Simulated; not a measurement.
**C₂H₈GaN: a spread of methods and bases**

Aim: run C₂H₈GaN under a spread of inputs, and see what each costs and gives.

The runs use an electronic-structure code, Gaussian basis; the settings change from run to run.

### Step 1. The geometry

An earlier PBE0-D4 in a triple-zeta def2 set relaxation fixed the geometry.

SMILES `C[N](C)[GaH2]`, 12 atoms, charge 0, spin multiplicity 1.

Atoms are counted from 1 here; the program's logs count them from 0.

Bond lengths: C1–N2 1.440 Å, C1–H5 1.092 Å, C1–H6 1.100 Å, C1–H7 1.100 Å, N2–C3 1.440 Å, N2–Ga4 1.820 Å, C3–H8 1.100 Å, C3–H9 1.100 Å, C3–H10 1.092 Å, Ga4–H11 1.561 Å, Ga4–H12 1.561 Å. Angles: N2–C1–H5 110.8°, N2–C1–H6 111.5°, N2–C1–H7 111.5°, H5–C1–H6 107.9°, H5–C1–H7 107.9°, H6–C1–H7 107.0°, C1–N2–C3 112.9°, C1–N2–Ga4 123.6°, C3–N2–Ga4 123.6°, N2–C3–H8 111.5°, N2–C3–H9 111.5°, N2–C3–H10 110.8°, H8–C3–H9 107.0°, H8–C3–H10 107.9°, H9–C3–H10 107.9°, N2–Ga4–H11 116.1°, N2–Ga4–H12 116.1°, H11–Ga4–H12 127.9°.

Geometry (Å):

```xyz
12

C    -0.1585    1.3127   -0.4632
N    -0.0288   -0.0562   -0.0359
C     0.7326   -0.1933    1.1784
Ga   -0.7510   -1.4643   -0.9357
H    -0.7404    1.3772   -1.3847
H    -0.6615    1.9275    0.2977
H     0.8232    1.7721   -0.6506
H     0.2684    0.3562    2.0106
H     1.7530    0.2007    1.0622
H     0.8095   -1.2424    1.4709
H    -1.5440   -1.1147   -2.2345
H    -0.5024   -2.8754   -0.3152
```

### Step 2. SPW92/pcseg-2

Input file in.yaml:

```yaml
crystal:
  periodic: [false, false, false]
  atoms:
    - {symbol: C, position_ang: [-0.158504, 1.312654, -0.463164]}
    - {symbol: N, position_ang: [-0.028822, -0.056193, -0.035907]}
    - {symbol: C, position_ang: [0.732576, -0.193318, 1.178419]}
    - {symbol: Ga, position_ang: [-0.751001, -1.464287, -0.935674]}
    - {symbol: H, position_ang: [-0.740356, 1.377240, -1.384719]}
    - {symbol: H, position_ang: [-0.661501, 1.927452, 0.297716]}
    - {symbol: H, position_ang: [0.823176, 1.772111, -0.650572]}
    - {symbol: H, position_ang: [0.268370, 0.356190, 2.010569]}
    - {symbol: H, position_ang: [1.752951, 0.200686, 1.062155]}
    - {symbol: H, position_ang: [0.809532, -1.242377, 1.470894]}
    - {symbol: H, position_ang: [-1.544039, -1.114729, -2.234522]}
    - {symbol: H, position_ang: [-0.502382, -2.875416, -0.315183]}
basis:
  gaussian: {orbitals: pcseg-2}
hamiltonian: {xc: {name: SPW92}}
output: {forces: true}
```

On the command line:

```
$ dft run in.yaml --threads 4 --pin off --events-out ev --progress --plain --max-ram 10444MiB
```

What it wrote:

```text
Functional definition: SPW92
  name "SPW92"
  cite "Dirac, Proc. Camb. Phil. Soc. 26, 376 (1930) doi:10.1017/S0305004100016108"
  cite "Slater, Phys. Rev. 81, 385 (1951) doi:10.1103/PhysRev.81.385"
  cite "Perdew & Wang, Phys. Rev. B 45, 13244 (1992) doi:10.1103/PhysRevB.45.13244"
  exchange = slater_x
  correlation = pw_c
1266 factors; their error is unknown
mean field evaluation 1: about -55940.6243 eV, gradient 9.3e1 eV
mean field evaluation 2: about -55834.2574 eV, gradient 2.1e2 eV
mean field evaluation 4: about -55958.1268 eV, gradient 2.7e1 eV
mean field evaluation 8: about -55959.5338 eV, gradient 3.5e-1 eV
mean field evaluation 16: about -55959.4758 eV, gradient 4.6e-4 eV
mean field -55959.47576155 eV, -2056.4728035420 hartree, gradient 3.5e-5 eV, S^2 0.000000; 0 other end points of the search recorded, 0 dependent functions left out
the calculation of the forces begins
reference -55959.47581492 eV, -2056.4728055033 hartree; 29, 29 occupied and 216, 216 virtual orbitals, 1266 factors
Total energy: -55959.47581492 eV, -2056.4728055033 hartree
Atom 0 at    -0.158504     1.312654    -0.463164 Å, force     0.035661    -0.559582     0.147447 eV/Å
Atom 1 at    -0.028822    -0.056193    -0.035907 Å, force     0.004674     0.009040     0.005878 eV/Å
Atom 2 at     0.732576    -0.193318     1.178419 Å, force    -0.310078     0.024554    -0.489346 eV/Å
Atom 3 at    -0.751001    -1.464287    -0.935674 Å, force     0.061041     0.118901     0.075964 eV/Å
Atom 4 at    -0.740356     1.377240    -1.384719 Å, force    -0.171230    -0.004740    -0.267265 eV/Å
Atom 5 at    -0.661501     1.927452     0.297716 Å, force    -0.126361     0.149027     0.231021 eV/Å
Atom 6 at     0.823176     1.772111    -0.650572 Å, force     0.281748     0.106342    -0.029657 eV/Å
Atom 7 at     0.268370     0.356190     2.010569 Å, force    -0.139439     0.171152     0.206927 eV/Å
Atom 8 at     1.752951     0.200686     1.062155 Å, force     0.268628     0.128407    -0.053751 eV/Å
Atom 9 at     0.809532    -1.242377     1.470894 Å, force     0.009610    -0.310361     0.065880 eV/Å
Atom 10 at    -1.544039    -1.114729    -2.234522 Å, force     0.073669     0.031557     0.110235 eV/Å
Atom 11 at    -0.502382    -2.875416    -0.315183 Å, force     0.012078     0.135704    -0.003333 eV/Å
Dipole moment:     0.087311     0.170249     0.108792 e Å
```

Run time: 1.8 s. Hardware: 4 threads of Arm Neoverse V1, shared host.

Largest force 0.580 eV/Å, dipole 1.06 D.

### Step 3. wB97X/STO-3G

This run has atoms shaken by 0.15 Å, the search for lower states set to off.

Input file in.yaml:

```yaml
crystal:
  periodic: [false, false, false]
  atoms:
    - {symbol: C, position_ang: [0.087774, 1.219407, -0.436153]}
    - {symbol: N, position_ang: [0.020067, 0.077473, 0.068773]}
    - {symbol: C, position_ang: [0.585038, -0.136867, 1.315578]}
    - {symbol: Ga, position_ang: [-0.783759, -1.192631, -1.068563]}
    - {symbol: H, position_ang: [-0.918766, 1.435957, -1.445908]}
    - {symbol: H, position_ang: [-0.922114, 1.890158, 0.275768]}
    - {symbol: H, position_ang: [0.632599, 1.650167, -0.491895]}
    - {symbol: H, position_ang: [0.354240, 0.128981, 1.940591]}
    - {symbol: H, position_ang: [1.650114, 0.357492, 1.160271]}
    - {symbol: H, position_ang: [0.647476, -1.402233, 1.409615]}
    - {symbol: H, position_ang: [-1.682164, -1.004138, -2.187825]}
    - {symbol: H, position_ang: [-0.340269, -2.831613, -0.463674]}
basis:
  gaussian: {orbitals: STO-3G}
hamiltonian: {xc: {name: wB97X}}
scf: {lower_state_search: off}
```

Same command.

What it wrote:

```text
Functional definition: wB97X
  name "wB97X"
  cite "Chai & Head-Gordon, J. Chem. Phys. 128, 084106 (2008) doi:10.1063/1.2834918"
  cite "Becke, J. Chem. Phys. 107, 8554 (1997) doi:10.1063/1.475007"
  parameter omega = 0.3/bohr
  parameter cx = 0.157706
  parameter cx1 = 0.726479
  parameter cx2 = 1.04760
  parameter cx3 = -5.70635
  parameter cx4 = 13.2794
  parameter css1 = -4.33879
  parameter css2 = 18.2308
  parameter css3 = -31.7430
  parameter css4 = 17.2901
  parameter cos1 = 2.37031
  parameter cos2 = -11.3995
  parameter cos3 = 6.58405
  parameter cos4 = -3.78132
  # The coefficients of nought are those of the uniform gas.
  exchange = spin_sum(e_x_unif_sr(omega)*poly(b97_u_x, 1 - cx, cx1, cx2, cx3, cx4)) + cx*exact_x_sr(omega)
      + exact_x_lr(omega)
  correlation = spin_sum(e_c_pw_same_spin*poly(b97_u_same, 1, css1, css2, css3, css4))
      + integral(e_c_pw_opposite_spin*poly(b97_u_opposite, 1, cos1, cos2, cos3, cos4))
these checks for a lower state are left out or cut short: stability, starts, cluster_reference, orbital_swaps, neighbouring_geometries, increment
508 factors; integrals over basis functions are off by at most 8.1e-5 eV
184 factors; integrals over basis functions are off by at most 1.6e-6 eV
mean field evaluation 1: about -54472.9387 eV, gradient 5.7e2 eV
mean field evaluation 2: about -54986.7850 eV, gradient 1.2e2 eV
mean field evaluation 4: about -53260.1344 eV, gradient 3.5e2 eV
mean field evaluation 8: about -55055.6202 eV, gradient 2.2e2 eV
mean field evaluation 16: about -55391.8324 eV, gradient 4.2e-1 eV
mean field -55391.53334026 eV, -2035.6013045246 hartree, gradient 6.5e-6 eV, S^2 0.000000; 0 other end points of the search recorded, 0 dependent functions left out
reference -55391.53331852 eV, -2035.6013037260 hartree; 29, 29 occupied and 12, 12 virtual orbitals, 508 factors
Total energy: -55391.53331852 eV, -2035.6013037260 hartree
Checks for a lower state left out: stability, starts, cluster_reference, orbital_swaps, neighbouring_geometries, increment
```

Wall time 1.7 s (4 threads of Arm Neoverse V1, shared host).

### Step 4. wPBEh/cc-pVTZ-DK

This run has finite nuclei.

Input file in.yaml:

```yaml
crystal:
  periodic: [false, false, false]
  atoms:
    - {symbol: C, position_ang: [-0.158504, 1.312654, -0.463164]}
    - {symbol: N, position_ang: [-0.028822, -0.056193, -0.035907]}
    - {symbol: C, position_ang: [0.732576, -0.193318, 1.178419]}
    - {symbol: Ga, position_ang: [-0.751001, -1.464287, -0.935674]}
    - {symbol: H, position_ang: [-0.740356, 1.377240, -1.384719]}
    - {symbol: H, position_ang: [-0.661501, 1.927452, 0.297716]}
    - {symbol: H, position_ang: [0.823176, 1.772111, -0.650572]}
    - {symbol: H, position_ang: [0.268370, 0.356190, 2.010569]}
    - {symbol: H, position_ang: [1.752951, 0.200686, 1.062155]}
    - {symbol: H, position_ang: [0.809532, -1.242377, 1.470894]}
    - {symbol: H, position_ang: [-1.544039, -1.114729, -2.234522]}
    - {symbol: H, position_ang: [-0.502382, -2.875416, -0.315183]}
basis:
  gaussian: {orbitals: cc-pVTZ-DK, nuclear_model: gaussian}
hamiltonian: {xc: {name: wPBEh}}
output: {forces: true}
```

Same command.

What it wrote:

```text
Functional definition: wPBEh
  name "wPBEh"
  cite "Heyd, Scuseria & Ernzerhof, J. Chem. Phys. 118, 8207 (2003) doi:10.1063/1.1564060"
  cite "Krukau, Vydrov, Izmaylov & Scuseria, J. Chem. Phys. 125, 224106 (2006) doi:10.1063/1.2404663"
  cite "Heyd & Scuseria, J. Chem. Phys. 120, 7274 (2004) doi:10.1063/1.1668634"
  cite "Ernzerhof & Perdew, J. Chem. Phys. 109, 3313 (1998) doi:10.1063/1.476928"
  cite "Perdew, Burke & Ernzerhof, Phys. Rev. Lett. 77, 3865 (1996) doi:10.1103/PhysRevLett.77.3865"
  parent pbe
  parameter a = 0.25
  parameter omega = 0.11/bohr
  exchange = wpbe_x - a*pbe_x_sr(omega) + a*exact_x_sr(omega)
  correlation = pbe_c
1420 factors; their error is unknown
121 factors; integrals over basis functions are off by at most 6.3e-7 eV
mean field evaluation 1: about -56571.2951 eV, gradient 6.8e1 eV
mean field evaluation 2: about -56528.0607 eV, gradient 1.4e2 eV
mean field evaluation 4: about -56581.3403 eV, gradient 8.2e0 eV
mean field evaluation 8: about -56581.4871 eV, gradient 1.8e-1 eV
mean field evaluation 16: about -56581.7003 eV, gradient 9.6e-5 eV
mean field -56581.70032426 eV, -2079.3391344626 hartree, gradient 3.0e-5 eV, S^2 0.000000; 0 other end points of the search recorded, 0 dependent functions left out
the calculation of the forces begins
reference -56581.70037280 eV, -2079.3391362462 hartree; 29, 29 occupied and 216, 216 virtual orbitals, 1420 factors
Total energy: -56581.70037280 eV, -2079.3391362462 hartree
Relativity: scalar
Atom 0 at    -0.158504     1.312654    -0.463164 Å, force    -0.015588     0.042138    -0.031358 eV/Å
Atom 1 at    -0.028822    -0.056193    -0.035907 Å, force    -0.061186    -0.119373    -0.076175 eV/Å
Atom 2 at     0.732576    -0.193318     1.178419 Å, force     0.024209    -0.025307     0.042097 eV/Å
Atom 3 at    -0.751001    -1.464287    -0.935674 Å, force    -0.006973    -0.013729    -0.008789 eV/Å
Atom 4 at    -0.740356     1.377240    -1.384719 Å, force     0.018204    -0.001932     0.028859 eV/Å
Atom 5 at    -0.661501     1.927452     0.297716 Å, force     0.017498    -0.016445    -0.023136 eV/Å
Atom 6 at     0.823176     1.772111    -0.650572 Å, force    -0.030392    -0.011419     0.007438 eV/Å
Atom 7 at     0.268370     0.356190     2.010569 Å, force     0.016725    -0.015198    -0.024504 eV/Å
Atom 8 at     1.752951     0.200686     1.062155 Å, force    -0.031175    -0.010183     0.006112 eV/Å
Atom 9 at     0.809532    -1.242377     1.470894 Å, force    -0.002349     0.032879    -0.009118 eV/Å
Atom 10 at    -1.544039    -1.114729    -2.234522 Å, force     0.096983    -0.034636     0.157589 eV/Å
Atom 11 at    -0.502382    -2.875416    -0.315183 Å, force    -0.025957     0.173206    -0.069017 eV/Å
Dipole moment:     0.065109     0.126962     0.081133 e Å
```

It took 5.5 s on 4 threads of Arm Neoverse V1, shared host; peak memory 0.79 GiB.

Largest force 0.188 eV/Å, dipole 0.79 D.

### Step 5. SVWN5/cc-pVTZ-DK

This run has coordinates scaled by 1.12, density fitting with def2-universal-jkfit, a grid of angular degree 23.

Input file in.yaml:

```yaml
crystal:
  periodic: [false, false, false]
  atoms:
    - {symbol: C, position_ang: [-0.177524, 1.470173, -0.518744]}
    - {symbol: N, position_ang: [-0.032280, -0.062937, -0.040216]}
    - {symbol: C, position_ang: [0.820485, -0.216517, 1.319829]}
    - {symbol: Ga, position_ang: [-0.841121, -1.640001, -1.047955]}
    - {symbol: H, position_ang: [-0.829199, 1.542508, -1.550886]}
    - {symbol: H, position_ang: [-0.740881, 2.158746, 0.333442]}
    - {symbol: H, position_ang: [0.921957, 1.984765, -0.728641]}
    - {symbol: H, position_ang: [0.300574, 0.398932, 2.251837]}
    - {symbol: H, position_ang: [1.963305, 0.224768, 1.189613]}
    - {symbol: H, position_ang: [0.906676, -1.391462, 1.647402]}
    - {symbol: H, position_ang: [-1.729324, -1.248497, -2.502665]}
    - {symbol: H, position_ang: [-0.562668, -3.220466, -0.353005]}
basis:
  gaussian: {orbitals: cc-pVTZ-DK, fitting: {mean_field: def2-universal-jkfit}, final_grid: {core_spheres: 8, valence_spheres: 7, degree: 23}}
hamiltonian: {xc: {name: SVWN5}}
```

Launched as before.

What it wrote:

```text
Functional definition: SVWN5
  name "SVWN5"
  cite "Dirac, Proc. Camb. Phil. Soc. 26, 376 (1930) doi:10.1017/S0305004100016108"
  cite "Slater, Phys. Rev. 81, 385 (1951) doi:10.1103/PhysRev.81.385"
  cite "Vosko, Wilk & Nusair, Can. J. Phys. 58, 1200 (1980) doi:10.1139/p80-159"
  exchange = slater_x
  correlation = vwn5_c
637 factors; integrals over basis functions are off by at most 1.3e0 eV
mean field evaluation 1: about -56457.8038 eV, gradient 7.7e1 eV
mean field evaluation 2: about -56350.0685 eV, gradient 1.9e2 eV
mean field evaluation 4: about -56470.3855 eV, gradient 2.1e1 eV
mean field evaluation 8: about -56471.2920 eV, gradient 1.6e-1 eV
mean field evaluation 16: about -56471.2904 eV, gradient 5.6e-5 eV
mean field -56471.29044596 eV, -2075.2816462735 hartree, gradient 5.6e-5 eV, S^2 0.000000; 0 other end points of the search recorded, 0 dependent functions left out
reference -56471.29049044 eV, -2075.2816479081 hartree; 29, 29 occupied and 216, 216 virtual orbitals, 637 factors
Total energy: -56471.29049044 eV, -2075.2816479081 hartree
Relativity: scalar
```

Run time: 1.1 s. Hardware: 4 threads of Arm Neoverse V1, shared host.

### Step 6. wB97/x2c-TZVPPall

Options: unrestricted orbitals, a grid of angular degree 11, high accuracy.

Input file in.yaml:

```yaml
crystal:
  periodic: [false, false, false]
  atoms:
    - {symbol: C, position_ang: [-0.158504, 1.312654, -0.463164]}
    - {symbol: N, position_ang: [-0.028822, -0.056193, -0.035907]}
    - {symbol: C, position_ang: [0.732576, -0.193318, 1.178419]}
    - {symbol: Ga, position_ang: [-0.751001, -1.464287, -0.935674]}
    - {symbol: H, position_ang: [-0.740356, 1.377240, -1.384719]}
    - {symbol: H, position_ang: [-0.661501, 1.927452, 0.297716]}
    - {symbol: H, position_ang: [0.823176, 1.772111, -0.650572]}
    - {symbol: H, position_ang: [0.268370, 0.356190, 2.010569]}
    - {symbol: H, position_ang: [1.752951, 0.200686, 1.062155]}
    - {symbol: H, position_ang: [0.809532, -1.242377, 1.470894]}
    - {symbol: H, position_ang: [-1.544039, -1.114729, -2.234522]}
    - {symbol: H, position_ang: [-0.502382, -2.875416, -0.315183]}
basis:
  gaussian: {orbitals: x2c-TZVPPall, final_grid: {core_spheres: 5, valence_spheres: 4, degree: 11}}
magnetization: {spin_polarized: true, initial_magnetization: 0}
hamiltonian: {xc: {name: wB97}}
accuracy: high
```

The command is unchanged.

What it wrote:

```text
Functional definition: wB97
  name "wB97"
  cite "Chai & Head-Gordon, J. Chem. Phys. 128, 084106 (2008) doi:10.1063/1.2834918"
  cite "Becke, J. Chem. Phys. 107, 8554 (1997) doi:10.1063/1.475007"
  parameter omega = 0.4/bohr
  parameter cx1 = 1.13116
  parameter cx2 = -2.74915
  parameter cx3 = 12.0900
  parameter cx4 = -5.71642
  parameter css1 = -2.55352
  parameter css2 = 11.8926
  parameter css3 = -26.9452
  parameter css4 = 17.0927
  parameter cos1 = 3.99051
  parameter cos2 = -17.0066
  parameter cos3 = 1.07292
  parameter cos4 = 8.88211
  # The coefficients of nought are those of the uniform gas.
  exchange = spin_sum(e_x_unif_sr(omega)*poly(b97_u_x, 1, cx1, cx2, cx3, cx4)) + exact_x_lr(omega)
  correlation = spin_sum(e_c_pw_same_spin*poly(b97_u_same, 1, css1, css2, css3, css4))
      + integral(e_c_pw_opposite_spin*poly(b97_u_opposite, 1, cos1, cos2, cos3, cos4))
4533 factors; integrals over basis functions are off by at most 2.9e-8 eV
805 factors; integrals over basis functions are off by at most 2.2e-9 eV
mean field evaluation 1: about -56591.8816 eV, gradient 3.7e1 eV
mean field evaluation 2: about -56590.5584 eV, gradient 4.4e1 eV
mean field evaluation 4: about -56597.2152 eV, gradient 1.6e0 eV
mean field evaluation 8: about -56597.2562 eV, gradient 1.8e-1 eV
mean field evaluation 16: about -56597.2563 eV, gradient 4.8e-5 eV
mean field -56597.25633310 eV, -2079.9108072431 hartree, gradient 3.9e-8 eV, S^2 0.000000; 0 other end points of the search recorded, 0 dependent functions left out
reference -56597.25633174 eV, -2079.9108071932 hartree; 29, 29 occupied and 224, 224 virtual orbitals, 4533 factors
Total energy: -56597.25633174 eV, -2079.9108071932 hartree
Relativity: scalar
```

Run time: 15 s. Hardware: 4 threads of Arm Neoverse V1, shared host; peak memory 2.1 GiB.

⟨S²⟩ 0.000.

### Step 7. wB97M-V/aug-cc-pVTZ

Options: multiplicity 3, restricted open-shell orbitals, density fitting with cc-pVTZ-jkfit.

in.yaml, as its differences from that of step 6:

```diff
@@ -16,5 +16,5 @@
 basis:
-  gaussian: {orbitals: x2c-TZVPPall, final_grid: {core_spheres: 5, valence_spheres: 4, degree: 11}}
-magnetization: {spin_polarized: true, initial_magnetization: 0}
-hamiltonian: {xc: {name: wB97}}
-accuracy: high
+  gaussian: {orbitals: aug-cc-pVTZ, fitting: {mean_field: cc-pVTZ-jkfit}}
+magnetization: {spin_polarized: false, initial_magnetization: 2}
+hamiltonian: {xc: {name: wB97M-V}}
+output: {forces: true}
```

The command is unchanged.

What it wrote:

```text
Functional definition: wB97M-V
  name "wB97M-V"
  cite "Mardirossian & Head-Gordon, J. Chem. Phys. 144, 214110 (2016) doi:10.1063/1.4952647"
  cite "Becke, J. Chem. Phys. 107, 8554 (1997) doi:10.1063/1.475007"
  cite "Vydrov & Van Voorhis, J. Chem. Phys. 133, 244103 (2010) doi:10.1063/1.3521275"
  # Of w^i u^j: cxij and so on, Table III.
  parameter omega = 0.3/bohr
  parameter cx = 0.15
  parameter cx01 = 1.007
  parameter cx10 = 0.259
  parameter css00 = 0.443
  parameter css04 = -1.437
  parameter css10 = -4.535
  parameter css20 = -3.390
  parameter css43 = 4.278
  parameter cos00 = 1.000
  parameter cos10 = 1.358
  parameter cos20 = 2.924
  parameter cos21 = -8.812
  parameter cos60 = -1.390
  parameter cos61 = 9.142
  parameter b = 6.0
  parameter c = 0.01
  gx(w, u) = 1 - cx + cx01*u + cx10*w
  gss(w, u) = css00 + css04*u^4 + css10*w + css20*w^2 + css43*w^4*u^3
  gos(w, u) = cos00 + cos10*w + (cos20 + cos21*u)*w^2 + (cos60 + cos61*u)*w^6
  exchange = spin_sum(e_x_unif_sr(omega)*gx(b97_w, b97_u_x)) + cx*exact_x_sr(omega) + exact_x_lr(omega)
  correlation = spin_sum(e_c_pw_mod_same_spin*gss(b97_w, b97_u_same))
      + integral(e_c_pw_mod_opposite_spin*gos(b97_w_opposite, b97_u_opposite)) + vv10(b, c)
684 factors; integrals over basis functions are off by at most 7.3e-1 eV
684 factors; integrals over basis functions are off by at most 6.8e-3 eV
mean field evaluation 1: about -56047.9970 eV, gradient 7.1e1 eV
mean field evaluation 2: about -56048.0048 eV, gradient 7.1e1 eV
mean field evaluation 4: about -56063.9820 eV, gradient 2.1e1 eV
mean field evaluation 8: about -56065.6692 eV, gradient 3.2e-1 eV
mean field evaluation 16: about -56065.6688 eV, gradient 1.2e-4 eV
mean field evaluation 32: about -56053.9287 eV, gradient 3.4e1 eV
mean field evaluation 64: about -56056.7084 eV, gradient 1.0e1 eV
mean field -56065.66875825 eV, -2060.3753241906 hartree, gradient 3.4e-5 eV, S^2 2.000000; 4 other end points of the search recorded, 0 dependent functions left out
the calculation of the forces begins
reference -56065.66885474 eV, -2060.3753277366 hartree; 30, 28 occupied and 351, 353 virtual orbitals, 684 factors
Total energy: -56065.66885474 eV, -2060.3753277366 hartree
Atom 0 at    -0.158504     1.312654    -0.463164 Å, force    -0.315815     0.154318    -0.519894 eV/Å
Atom 1 at    -0.028822    -0.056193    -0.035907 Å, force     1.994303     3.888379     2.484741 eV/Å
Atom 2 at     0.732576    -0.193318     1.178419 Å, force     0.107250    -0.561051     0.259964 eV/Å
Atom 3 at    -0.751001    -1.464287    -0.935674 Å, force    -1.899995    -3.704440    -2.367069 eV/Å
Atom 4 at    -0.740356     1.377240    -1.384719 Å, force     0.076213    -0.153642     0.144577 eV/Å
Atom 5 at    -0.661501     1.927452     0.297716 Å, force     0.132594    -0.269626     0.045885 eV/Å
Atom 6 at     0.823176     1.772111    -0.650572 Å, force    -0.052760    -0.250170     0.164308 eV/Å
Atom 7 at     0.268370     0.356190     2.010569 Å, force    -0.052964     0.044072    -0.296061 eV/Å
Atom 8 at     1.752951     0.200686     1.062155 Å, force    -0.238357     0.063444    -0.177627 eV/Å
Atom 9 at     0.809532    -1.242377     1.470894 Å, force    -0.089833     0.127134    -0.161546 eV/Å
Atom 10 at    -1.544039    -1.114729    -2.234522 Å, force     0.204227     0.272424     0.274986 eV/Å
Atom 11 at    -0.502382    -2.875416    -0.315183 Å, force     0.135138     0.389159     0.147737 eV/Å
Dipole moment:     0.598405     1.166729     0.745527 e Å
```

Wall time 1.8 min (4 threads of Arm Neoverse V1, shared host); peak memory 2.6 GiB.

Largest force 5.027 eV/Å, dipole 7.24 D.

(Continued in part 2 of 2.)
